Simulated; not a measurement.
# GeI4: from a guess to a relaxed structure

The task: take a trial cell of GeI4 to zero force and stress.

Computed with an electronic-structure code (DFT PBE, scalar-relativistic, plane waves, PAW, unless a step's input says otherwise).

### Step 1. Starting point

Symmetry: Pm-3m, No. 221, cubic system. The conventional cell has a = 5.902 Å, b = 5.902 Å, c = 5.902 Å, α = 90.00°, β = 90.00°, γ = 90.00°. Ge (site symmetry m-3m) has 6 I at 2.95 Å as nearest neighbours. Around I (site symmetry m-3m) lie 12 I at 4.17 Å. Around I (site symmetry 4/mmm) lie 2 Ge at 2.95 Å.

Coordinates:

```cif
data_structure
_symmetry_space_group_name_H-M 'Pm-3m'
_symmetry_Int_Tables_number 221
_cell_length_a 5.9017
_cell_length_b 5.9017
_cell_length_c 5.9017
_cell_angle_alpha 90.000
_cell_angle_beta 90.000
_cell_angle_gamma 90.000
_cell_volume 205.56
loop_
_atom_site_label
_atom_site_type_symbol
_atom_site_symmetry_multiplicity
_atom_site_Wyckoff_symbol
_atom_site_fract_x
_atom_site_fract_y
_atom_site_fract_z
_atom_site_occupancy
Ge1 Ge 1 b 0.50000 0.50000 0.50000 1
I1 I 1 a 0.00000 0.00000 0.00000 1
I2 I 3 c 0.50000 0.50000 0.00000 1
```

Recipe of the guess: species swapped into a database cell of Mn4N (Pm-3m, No. 221). Its size is a rough estimate.

### Step 2. Probe: one point on a coarse mesh

Contents of input.yaml:

```yaml
crystal:
  lattice:
    - [5.90171577, 0.0, 0.0]
    - [0.0, 5.90171577, 0.0]
    - [0.0, 0.0, 5.90171577]
  atoms:
    - { symbol: Ge, position: [0.5, 0.5, 0.5] }
    - { symbol: I, position: [0.0, 0.0, 0.0] }
    - { symbol: I, position: [0.5, 0.5, 0.0] }
    - { symbol: I, position: [0.5, 0.0, 0.5] }
    - { symbol: I, position: [0.0, 0.5, 0.5] }
basis:
  ecutwfc: 420
kpoints:
  mp_grid: { grid: [4, 4, 4] }
hamiltonian:
  xc: pbe
scf:
  occupations: { method: gaussian, width: 0.1 }
  lower_state_search: "off"
output:
  forces: true
  stress: true
  eigenvalues: true
```

Launch:

```bash
dft run input.yaml --threads 1 --pin off --max-ram 2048MiB --backend cpu --events-out ev --progress --plain --runs-dir out
```

Standard output, cut to the lines that bear on the results:

```text
[...]
SCF converged after 8 iterations
Free energy (F): -34345.935520 eV
[...]
E sigma→0 (E₀):  -34345.904246 eV
Entropy (-TS):   -0.062549 eV (-12.510 meV/atom)
Fermi energy:    4.188650 eV
[...]
--- Forces (eV/Å), atoms counted from 1 ---
  atom   1  Ge     0.00000000    -0.00000000    -0.00000000
  atom   2  I     -0.00000000     0.00000000     0.00000000
  atom   3  I     -0.00000000     0.00000000     0.00000000
  atom   4  I     -0.00000000    -0.00000000    -0.00000000
  atom   5  I      0.00000000    -0.00000000     0.00000000
[...]
--- Stress (GPa, compression-positive) ---
       -1.129705      -0.000000       0.000000
       -0.000000      -1.129705       0.000000
        0.000000       0.000000      -1.129705
  P = ⅓ Tr σ = -1.1297 GPa (-11.297 kbar)
--- Band table (eV; the first three rows and the last of 10) ---
[...]
```

Wall time 4.9 s (1 thread of Intel Xeon Platinum 8488C (Sapphire Rapids), shared host); peak memory 0.49 GiB.

From the probe: pressure -1.1 GPa, largest force 0.00 eV/Å, gap on this mesh none (metal). The relaxation goes to the converged mesh at once.

### Step 3. Relaxation on the finer mesh

input.yaml: that of step 2 with these lines changed.

```diff
@@ -14,3 +14,3 @@
 kpoints:
-  mp_grid: { grid: [4, 4, 4] }
+  mp_grid: { grid: [6, 6, 6] }
 hamiltonian:
@@ -19,3 +19,2 @@
   occupations: { method: gaussian, width: 0.1 }
-  lower_state_search: "off"
 output:
@@ -24 +23,6 @@
   eigenvalues: true
+relax:
+  adjacent_minimum: "off"
+  f_tol: 0.01
+  max_steps: 80
+  cell: { stress_tol: 0.05 }
```

Launch:

```bash
dft run input.yaml --threads 1 --pin off --max-ram 2048MiB --backend cpu --events-out ev --progress --plain --runs-dir out
```

Standard output:

```text
Warning: RAYON_NUM_THREADS=1 ignored (pool sized by the plan → 1); use --threads N
Engine: dft, x86_64-unknown-linux-gnu
Pseudopotentials: kind: paw
Pseudopotential: Ge, paw, valence charge 14, recommended cutoff 420 eV (normal), Ge.paw
Pseudopotential: I, paw, valence charge 17, recommended cutoff 420 eV (normal), I.paw
Functional definition: PBE
  parameter kappa = 0.804
  parameter beta = 0.06672455060314922
  exchange = pbe_x(kappa = kappa, mu = beta*pi^2/3)
  correlation = pbe_c(beta = beta)
Crystal: 5 atoms, lattice volume = 205.558 Å³
Basis set: ecut = 420 eV, 3959 PW (Γ), exchange–correlation on 80×80×80 points (8 copies of the dense FFT grid, shifted against one another)
Bands: 50, of which v1, the nominal top of the filled ones, is band 41 counted from 1 (40 counted from 0)
Symmetry: 48 space group operations
Space group: Pm-3m (ITA 221), of the structure as read, at distance tolerance 5.9e-5 Å
k-points: 20 of 216
Non-local potential: Ge, projectors of the file, l = 0: 2, l = 1: 2, l = 2: 3, l = 3: 1
Non-local potential: I, projectors of the file, l = 0: 2, l = 1: 2, l = 2: 2, l = 3: 2
PAW form: soft (Blöchl's): semilocal exchange-correlation on the pseudo side does not see the compensation charge
PAW one-centre angular grid: Ge, 590 points (default); XC on 64 Gauss nodes
PAW one-centre angular grid: I, 590 points (default); XC on 64 Gauss nodes
Initial density: superposition of atomic densities (neutral atoms: chi_scale 0, normalization atom), corrected by the library's trained network
Initial wavefunctions: pseudopotential atomic-orbital guess
Functional: x = pbe(κ = 0.804, μ = 0.2195149727645171), c = pbe(β = 0.06672455060314922)
SCF iter   1: F=—  HF=-34345.980466 eV  |F-HF|=—  |Δ(HF+E_count)|=         —  Δρ=1.52e-3  dr2=1.46e-2  ethr=1.77e-3  ⟨swp⟩=8.3  Hψ=4290  notcnv=0  defer=18
preconditioner: auto → LDOS  [metal: Δε(μ)=0.019 eV  Ē_g=9.489 eV  σ=0.100 eV  W_gap=0.11  n_scr=32 (ndim 8)  ℏωp=14.7 eV  f_vac=0.072  D(μ)=11.26/eV (n_scr^D=92)  β→1.0]
SCF iter   2: F=—  HF=-34345.976459 eV  |F-HF|=—  |Δ(HF+E_count)|=   4.01e-3  Δρ=8.29e-4  dr2=2.96e-3  ethr=1.78e-5  ⟨swp⟩=2.0  Hψ=1692  notcnv=0  defer=24
SCF iter   3: F=—  HF=-34345.975988 eV  |F-HF|=—  |Δ(HF+E_count)|=   4.71e-4  Δρ=2.84e-4  dr2=5.90e-4  ethr=3.62e-6  ⟨swp⟩=2.2  Hψ=1312  notcnv=0  defer=24
SCF iter   4: F=—  HF=-34345.975998 eV  |F-HF|=—  |Δ(HF+E_count)|=   9.78e-6  Δρ=1.77e-4  dr2=2.47e-4  ethr=7.19e-7  ⟨swp⟩=1.9  Hψ=1178  notcnv=0  defer=24
SCF iter   5: F=—  HF=-34345.975977 eV  |F-HF|=—  |Δ(HF+E_count)|=   2.12e-5  Δρ=9.54e-5  dr2=4.93e-5  ethr=3.02e-7  ⟨swp⟩=2.0  Hψ=1347  notcnv=0  defer=24
SCF iter   6: F=—  HF=-34345.975956 eV  |F-HF|=—  |Δ(HF+E_count)|=   2.07e-5  Δρ=3.85e-5  dr2=7.07e-6  ethr=6.02e-8  ⟨swp⟩=2.0  Hψ=1205  notcnv=0  defer=24
SCF iter   7: F=—  HF=-34345.975954 eV  |F-HF|=—  |Δ(HF+E_count)|=   1.54e-6  Δρ=1.49e-5  dr2=1.62e-6  ethr=8.63e-9  ⟨swp⟩=2.0  Hψ=1240  notcnv=0  defer=24
SCF iter   8: F=-34345.975954 eV  HF=-34345.975954 eV  |F-HF|=1.50e-8  |Δ(HF+E_count)|=   9.46e-8  Δρ=3.98e-6  dr2=3.39e-8  ethr=1.22e-10  ⟨swp⟩=11.8  Hψ=5020  notcnv=0
SCF 1 converged in 8 iterations: F = -34345.975954 eV  dr2 = 3.39e-8
relax step   1: F+E_penalty+E_count = -34345.97595429 eV  Δ(F+E_penalty+E_count) = +0.000e0 eV  max|allowed force component| = 4.444e-29 eV/Å  Δτ_max = 0.0000 Å  P = -1.078 GPa  Ω = 205.558 Å³  (8 SCF iters, dr2 threshold 1.00e-7 eV, accepted)
Crystal: 5 atoms, lattice volume = 199.669 Å³
Basis set: ecut = 420 eV, 3887 PW (Γ), exchange–correlation on 80×80×80 points (8 copies of the dense FFT grid, shifted against one another)
Initial density: handed on by an earlier stage of this run
Initial wavefunctions: those handed on with the density
iter 1 solved again at ethr=5.62e-6 eV; its pass at ethr=3.10e-3 eV (dr2=4.61e-3 eV) is discarded
SCF iter   1: F=—  HF=-34346.009667 eV  |F-HF|=—  |Δ(HF+E_count)|=         —  Δρ=8.48e-4  dr2=4.70e-3  ethr=5.62e-6  ⟨swp⟩=2.1  Hψ=4802  notcnv=0
preconditioner: auto → LDOS  [metal: Δε(μ)=0.024 eV  Ē_g=9.556 eV  σ=0.100 eV  W_gap=0.13  n_scr=32 (ndim 8)  ℏωp=14.9 eV  f_vac=0.063  D(μ)=10.52/eV (n_scr^D=92)  β→1.0]
SCF iter   2: F=—  HF=-34346.008395 eV  |F-HF|=—  |Δ(HF+E_count)|=   1.27e-3  Δρ=2.77e-4  dr2=1.82e-4  ethr=5.62e-6  ⟨swp⟩=2.0  Hψ=1365  notcnv=0
SCF iter   3: F=—  HF=-34346.008383 eV  |F-HF|=—  |Δ(HF+E_count)|=   1.27e-5  Δρ=1.45e-4  dr2=5.08e-5  ethr=2.22e-7  ⟨swp⟩=2.0  Hψ=1399  notcnv=0
SCF iter   4: F=—  HF=-34346.008345 eV  |F-HF|=—  |Δ(HF+E_count)|=   3.73e-5  Δρ=5.37e-5  dr2=2.28e-5  ethr=6.20e-8  ⟨swp⟩=2.0  Hψ=1319  notcnv=0
SCF iter   5: F=—  HF=-34346.008342 eV  |F-HF|=—  |Δ(HF+E_count)|=   2.84e-6  Δρ=2.83e-5  dr2=6.69e-6  ethr=2.78e-8  ⟨swp⟩=2.0  Hψ=1100  notcnv=0
SCF iter   6: F=—  HF=-34346.008342 eV  |F-HF|=—  |Δ(HF+E_count)|=   7.65e-7  Δρ=1.12e-5  dr2=8.91e-7  ethr=8.16e-9  ⟨swp⟩=1.2  Hψ=1007  notcnv=0
SCF iter   7: F=-34346.008342 eV  HF=-34346.008342 eV  |F-HF|=5.05e-9  |Δ(HF+E_count)|=   1.19e-7  Δρ=1.70e-6  dr2=5.55e-9  ethr=6.10e-10  ⟨swp⟩=7.0  Hψ=3970  notcnv=0
SCF 2 converged in 7 iterations: F = -34346.008342 eV  dr2 = 5.55e-9
relax step   2: F+E_penalty+E_count = -34346.00834159 eV  Δ(F+E_penalty+E_count) = -3.239e-2 eV  max|allowed force component| = 3.455e-29 eV/Å  Δτ_max = 0.0000 Å  P = -0.638 GPa  Ω = 199.669 Å³  energy of the carried Pulay correction = +5.830e-4 eV  (7 SCF iters, dr2 threshold 5.00e-7 eV, accepted)
Crystal: 5 atoms, lattice volume = 191.704 Å³
Basis set: ecut = 420 eV, 3743 PW (Γ), exchange–correlation on 80×80×80 points (8 copies of the dense FFT grid, shifted against one another)
iter 1 solved again at ethr=1.11e-5 eV; its pass at ethr=3.10e-3 eV (dr2=9.13e-3 eV) is discarded
SCF iter   1: F=—  HF=-34346.025556 eV  |F-HF|=—  |Δ(HF+E_count)|=         —  Δρ=1.22e-3  dr2=9.29e-3  ethr=1.11e-5  ⟨swp⟩=2.1  Hψ=4860  notcnv=0
preconditioner: auto → LDOS  [metal: Δε(μ)=0.024 eV  Ē_g=9.682 eV  σ=0.100 eV  W_gap=0.14  n_scr=32 (ndim 8)  ℏωp=15.2 eV  f_vac=0.057  D(μ)=9.52/eV (n_scr^D=80)  β→1.0]
SCF iter   2: F=—  HF=-34346.023131 eV  |F-HF|=—  |Δ(HF+E_count)|=   2.42e-3  Δρ=4.27e-4  dr2=6.83e-4  ethr=1.11e-5  ⟨swp⟩=2.1  Hψ=1382  notcnv=0
SCF iter   3: F=—  HF=-34346.023035 eV  |F-HF|=—  |Δ(HF+E_count)|=   9.60e-5  Δρ=2.08e-4  dr2=1.30e-4  ethr=8.33e-7  ⟨swp⟩=2.0  Hψ=1384  notcnv=0
SCF iter   4: F=—  HF=-34346.022975 eV  |F-HF|=—  |Δ(HF+E_count)|=   5.97e-5  Δρ=9.13e-5  dr2=7.18e-5  ethr=1.58e-7  ⟨swp⟩=2.0  Hψ=1329  notcnv=0
SCF iter   5: F=—  HF=-34346.022968 eV  |F-HF|=—  |Δ(HF+E_count)|=   7.15e-6  Δρ=4.51e-5  dr2=1.77e-5  ethr=8.75e-8  ⟨swp⟩=1.0  Hψ=1000  notcnv=0
SCF iter   6: F=-34346.022966 eV  HF=-34346.022966 eV  |F-HF|=2.15e-7  |Δ(HF+E_count)|=   2.25e-6  Δρ=6.78e-6  dr2=2.75e-7  ethr=6.10e-10  ⟨swp⟩=7.1  Hψ=4690  notcnv=0
SCF 3 converged in 6 iterations: F = -34346.022966 eV  dr2 = 2.75e-7
relax step   3: F+E_penalty+E_count = -34346.02296565 eV  Δ(F+E_penalty+E_count) = -1.462e-2 eV  max|allowed force component| = 1.069e-29 eV/Å  Δτ_max = 0.0000 Å  P = +0.116 GPa  Ω = 191.704 Å³  energy of the carried Pulay correction = +1.399e-3 eV  (6 SCF iters, dr2 threshold 5.00e-7 eV, accepted)
Crystal: 5 atoms, lattice volume = 192.815 Å³
Basis set: ecut = 420 eV, 3791 PW (Γ), exchange–correlation on 80×80×80 points (8 copies of the dense FFT grid, shifted against one another)
iter 1 solved again at ethr=3.79e-7 eV; its pass at ethr=3.10e-3 eV (dr2=3.11e-4 eV) is discarded
SCF iter   1: F=—  HF=-34346.023292 eV  |F-HF|=—  |Δ(HF+E_count)|=         —  Δρ=1.75e-4  dr2=1.95e-4  ethr=3.79e-7  ⟨swp⟩=2.5  Hψ=4154  notcnv=0
preconditioner: auto → LDOS  [metal: Δε(μ)=0.022 eV  Ē_g=9.678 eV  σ=0.100 eV  W_gap=0.12  n_scr=32 (ndim 8)  ℏωp=15.1 eV  f_vac=0.057  D(μ)=9.66/eV (n_scr^D=80)  β→1.0]
SCF iter   2: F=—  HF=-34346.023241 eV  |F-HF|=—  |Δ(HF+E_count)|=   5.14e-5  Δρ=6.04e-5  dr2=1.21e-5  ethr=2.38e-7  ⟨swp⟩=2.1  Hψ=1378  notcnv=0
SCF iter   3: F=—  HF=-34346.023248 eV  |F-HF|=—  |Δ(HF+E_count)|=   7.02e-6  Δρ=2.99e-5  dr2=2.39e-6  ethr=1.48e-8  ⟨swp⟩=2.0  Hψ=1379  notcnv=0
SCF iter   4: F=—  HF=-34346.023246 eV  |F-HF|=—  |Δ(HF+E_count)|=   1.47e-6  Δρ=1.21e-5  dr2=1.26e-6  ethr=2.92e-9  ⟨swp⟩=2.0  Hψ=1335  notcnv=0
SCF iter   5: F=—  HF=-34346.023246 eV  |F-HF|=—  |Δ(HF+E_count)|=   1.18e-7  Δρ=6.11e-6  dr2=3.19e-7  ethr=1.53e-9  ⟨swp⟩=1.0  Hψ=1000  notcnv=0
SCF iter   6: F=-34346.023246 eV  HF=-34346.023246 eV  |F-HF|=1.02e-8  |Δ(HF+E_count)|=   3.77e-8  Δρ=1.37e-6  dr2=1.13e-8  ethr=4.12e-11  ⟨swp⟩=5.3  Hψ=4320  notcnv=0
SCF 4 converged in 6 iterations: F = -34346.023246 eV  dr2 = 1.13e-8
relax step   4: F+E_penalty+E_count = -34346.02324599 eV  Δ(F+E_penalty+E_count) = -2.803e-4 eV  max|allowed force component| = 2.322e-29 eV/Å  Δτ_max = 0.0000 Å  P = -0.001 GPa  Ω = 192.815 Å³  energy of the carried Pulay correction = +1.283e-3 eV  (6 SCF iters, dr2 threshold 3.38e-8 eV, accepted)
Initial wavefunctions: pseudopotential atomic-orbital guess (no wavefunctions were taken with the density)
iter 1 solved again at ethr=7.32e-7 eV; its pass at ethr=3.10e-3 eV (dr2=6.00e-4 eV) is discarded
SCF iter   1: F=—  HF=-34346.021832 eV  |F-HF|=—  |Δ(HF+E_count)|=         —  Δρ=3.95e-5  dr2=5.27e-7  ethr=7.32e-7  ⟨swp⟩=3.1  Hψ=6859  notcnv=0
eigensolver tolerance schedule: the retry pair's looser diagonalisation over-reported the residual by 1136.98 of it (diagonalisation noise at 0.37 of the residual, at the tolerance the schedule requests for it); recorded, not acted on — ethr = c·dr2/N_el stays at c = 1.0e-1
preconditioner: auto → LDOS  [metal: Δε(μ)=0.023 eV  Ē_g=9.677 eV  σ=0.100 eV  W_gap=0.13  n_scr=32 (ndim 8)  ℏωp=15.1 eV  f_vac=0.060  D(μ)=9.65/eV (n_scr^D=80)  β→1.0]
SCF iter   2: F=—  HF=-34346.021841 eV  |F-HF|=—  |Δ(HF+E_count)|=   8.40e-6  Δρ=1.84e-5  dr2=3.79e-7  ethr=6.43e-10  ⟨swp⟩=2.7  Hψ=1931  notcnv=0
SCF iter   3: F=—  HF=-34346.021840 eV  |F-HF|=—  |Δ(HF+E_count)|=   4.84e-7  Δρ=4.74e-6  dr2=4.45e-8  ethr=4.63e-10  ⟨swp⟩=2.0  Hψ=1818  notcnv=0
SCF iter   4: F=—  HF=-34346.021840 eV  |F-HF|=—  |Δ(HF+E_count)|=   4.32e-8  Δρ=1.12e-6  dr2=3.49e-9  ethr=5.43e-11  ⟨swp⟩=2.0  Hψ=1360  notcnv=0
SCF iter   5: F=—  HF=-34346.021840 eV  |F-HF|=—  |Δ(HF+E_count)|=  7.35e-10  Δρ=4.26e-7  dr2=1.39e-9  ethr=4.25e-12  ⟨swp⟩=2.0  Hψ=1785  notcnv=0
SCF iter   6: F=—  HF=-34346.021840 eV  |F-HF|=—  |Δ(HF+E_count)|=  1.16e-10  Δρ=1.94e-7  dr2=3.09e-10  ethr=1.70e-12  ⟨swp⟩=1.0  Hψ=1000  notcnv=0
SCF iter   7: F=-34346.021840 eV  HF=-34346.021840 eV  |F-HF|=0.00e0  |Δ(HF+E_count)|=  4.37e-11  Δρ=2.88e-8  dr2=1.38e-12  ethr=1.00e-12  ⟨swp⟩=6.8  Hψ=4402  notcnv=0
SCF 5 converged in 7 iterations: F = -34346.021840 eV  dr2 = 1.38e-12
relax step   5: F+E_penalty+E_count = -34346.02184020 eV  Δ(F+E_penalty+E_count) = +1.406e-3 eV  max|allowed force component| = 1.357e-29 eV/Å  Δτ_max = 0.0000 Å  P = +0.000 GPa  Ω = 192.815 Å³  stress off target by 3.97e-4 GPa  SCF on the basis re-selected at this cell (its energy is not comparable with the rows above)  (7 SCF iters)
basis re-selected at this cell: Δ(F+E_penalty+E_count) = +1.406e-3 eV, ΔP = +0.002 GPa vs the last step (what re-selecting the basis moved, of the pressure what is left beyond the Pulay correction that the steps carried, after the strain that the cell walked since its last selection, with what the two solves' SCF thresholds leave and, on support functions, any second-order correction that the steps lacked; it is no measure of the basis error at this ecutwfc). This SCF's stress stands 3.97e-4 GPa from its target on what of the cell is left free (relax.cell.stress_tol is 5.00e-2 GPa) and its largest allowed force component is 1.36e-29 eV/Å (relax.f_tol is 1.00e-2 eV/Å): within both
SCF converged after 7 iterations
Free energy (F): -34346.021840 eV
Harris-Foulkes:  -34346.021840 eV  (|F-HF|=0.00e0)
Internal energy: -34345.973585 eV  (E = F + TS)
E sigma→0 (E₀):  -34345.997713 eV
Entropy (-TS):   -0.048255 eV (-9.651 meV/atom)
Fermi energy:    4.952715 eV
--- Per-component energies (eV) ---
  E_band       = -1750.984830
  E_kinetic    = 860.700263
  E_local      = -10776.326288  (includes V_loc(G=0)·N_el)
  E_nonlocal   = 47.811503
  E_hartree    = 5326.805537
  E_xc         = -584.266054
  E_vxc        = -573.860101  (∫ρ·V_xc dr)
  E_paw        = -21275.894420  (= ΣΔE_a)
  E_vpaw       = -1962.921530  (= ΣTr[D̂ρ^β])
  E_aug_tail   = 0.000228  (compensation charges beyond the density's cutoff)
  E_ewald      = -7944.804354
  E_smearing   = -0.048255  (= −TS)
  E_closure    = 0.000000  (closes the sum)
  Σ components = -34346.021840   (vs F -34346.021840, Δ=0.00e0)
--- Forces (eV/Å), atoms counted from 1 ---
  atom   1  Ge    -0.00000000    -0.00000000     0.00000000
  atom   2  I      0.00000000    -0.00000000    -0.00000000
  atom   3  I      0.00000000     0.00000000     0.00000000
  atom   4  I      0.00000000     0.00000000     0.00000000
  atom   5  I      0.00000000     0.00000000    -0.00000000
  max |Σ_I F_I| component: 2.50e-29 eV/Å
--- Stress (GPa, compression-positive) ---
        0.000397       0.000000       0.000000
        0.000000       0.000397      -0.000000
        0.000000      -0.000000       0.000397
  P = ⅓ Tr σ = 0.0004 GPa (0.004 kbar)
--- Band table (eV; the first three rows and the last of 20) ---
  k-point 0: bands = ["-39.4310", "-39.4301", "-39.4301", "-39.3772", "-39.3772", "-39.3772", "-39.3756", "-39.3756", "-39.3756", "-39.2235", "-39.2235", "-39.2228", "-39.2223", "-39.2223", "-39.2223", "-38.9937", "-38.9937", "-38.9934", "-38.9934", "-38.9934", "-19.6982", "-19.6982", "-19.6851", "-19.6851", "-19.6851", "-7.8259", "-6.5207", "-6.5207", "-6.0963", "-1.1618", "0.7059", "0.7059", "0.7059", "3.4126", "3.4126", "3.4126", "4.0137", "4.0137", "4.0137", "5.1889", "5.1889", "5.1889", "10.2646", "10.2646", "10.2646", "10.6028", "10.6028", "10.6571", "11.1504", "11.1504"]
  k-point 1: bands = ["-39.4309", "-39.4301", "-39.4301", "-39.3772", "-39.3771", "-39.3771", "-39.3757", "-39.3757", "-39.3756", "-39.2235", "-39.2234", "-39.2228", "-39.2223", "-39.2223", "-39.2223", "-38.9937", "-38.9937", "-38.9934", "-38.9934", "-38.9934", "-19.6982", "-19.6982", "-19.6851", "-19.6851", "-19.6851", "-7.7620", "-6.5945", "-6.5192", "-6.1032", "-1.5104", "0.7530", "0.7530", "1.3317", "3.3718", "3.3718", "3.5640", "3.9585", "3.9692", "3.9692", "4.9370", "5.0930", "5.0930", "10.0153", "10.3483", "10.5984", "10.5984", "10.8512", "10.9199", "11.0553", "11.1883"]
  k-point 2: bands = ["-39.4308", "-39.4302", "-39.4301", "-39.3772", "-39.3768", "-39.3768", "-39.3760", "-39.3760", "-39.3756", "-39.2235", "-39.2233", "-39.2229", "-39.2223", "-39.2223", "-39.2223", "-38.9937", "-38.9937", "-38.9934", "-38.9934", "-38.9934", "-19.6982", "-19.6981", "-19.6851", "-19.6851", "-19.6851", "-7.5952", "-6.7932", "-6.5162", "-6.1047", "-1.9479", "0.8577", "0.8577", "2.4591", "3.2071", "3.2071", "3.8539", "4.0007", "4.0007", "4.0576", "4.3722", "4.8727", "4.8727", "8.1121", "10.5602", "10.9219", "10.9219", "11.5240", "11.7283", "11.8715", "11.8715"]
  k-point 19: bands = ["-39.4303", "-39.4303", "-39.4303", "-39.3765", "-39.3765", "-39.3765", "-39.3763", "-39.3763", "-39.3763", "-39.2232", "-39.2232", "-39.2232", "-39.2225", "-39.2222", "-39.2222", "-38.9937", "-38.9937", "-38.9934", "-38.9934", "-38.9934", "-19.6980", "-19.6980", "-19.6853", "-19.6853", "-19.6853", "-6.8647", "-6.8647", "-6.8647", "-6.1546", "-3.9155", "2.0244", "2.0244", "2.0244", "3.6335", "3.6335", "4.8415", "4.8415", "4.8415", "5.0055", "5.0055", "5.0055", "5.9937", "6.1404", "6.1404", "6.1404", "11.2822", "11.8514", "11.8514", "11.8514", "13.6270"]
--- Relaxed structure (4 steps of the walk, 4 accepted, 1 SCFs on fresh bases) ---
  F+E_penalty+E_count = -34346.02184020 eV   max|allowed force component| = 1.357e-29 eV/Å   (the final SCF, on the basis selected at the relaxed cell)
  cell:  # Å, volume = 192.8150 Å³
    - [5.777149278002904, 5.938283995193977e-34, 2.246918268451775e-34]
    - [-4.8148248609680864e-35, 5.777149278002904, 0.0]
    - [2.246918268451775e-34, 0.0, 5.777149278002904]
  atoms:
    - { symbol: Ge, position: [0.5, 0.5, 0.5] }
    - { symbol: I, position: [1.767641977071002e-36, 1.1897590236988303e-37, -6.798622981809316e-38] }
    - { symbol: I, position: [0.5, 0.5, 1.8696213214815574e-37] }
    - { symbol: I, position: [0.5, 3.314328706590082e-37, 0.5] }
    - { symbol: I, position: [2.6174698504501234e-36, 0.5, 0.5] }
```

It took 48 s on 1 thread of Intel Xeon Platinum 8488C (Sapphire Rapids), shared host; peak memory 0.58 GiB.

Step by step:

```
step  energy from step 1 (eV/cell)  largest force component (eV/Å)  pressure (GPa)  volume (Å³)
   1                        0.0000                          0.0000           -1.08       205.56
   2                       -0.0324                          0.0000           -0.64       199.67
   3                       -0.0470                          0.0000            0.12       191.70
   4                       -0.0473                          0.0000            0.00       192.81
   5                       -0.0459                          0.0000            0.00       192.81
```

Step 1 is the start. Step 5 repeats the geometry before it on a plane-wave basis chosen anew for that cell, so its energy need not be comparable with the rows above.

|  | before | after | change |
| --- | --- | --- | --- |
| a (Å) | 5.902 | 5.777 | -2.1 % |
| b (Å) | 5.902 | 5.777 | -2.1 % |
| c (Å) | 5.902 | 5.777 | -2.1 % |
| volume (Å³/atom) | 41.11 | 38.56 | -6.2 % |
| shortest distance (Å) | 2.951 | 2.889 | -2.1 % |
| space group (0.01 Å) | Pm-3m | Pm-3m | same |

Forces and stress were held to the start's 48 operations: a distortion of lower symmetry was not tested.

(Part 1 of 2 ends here.)
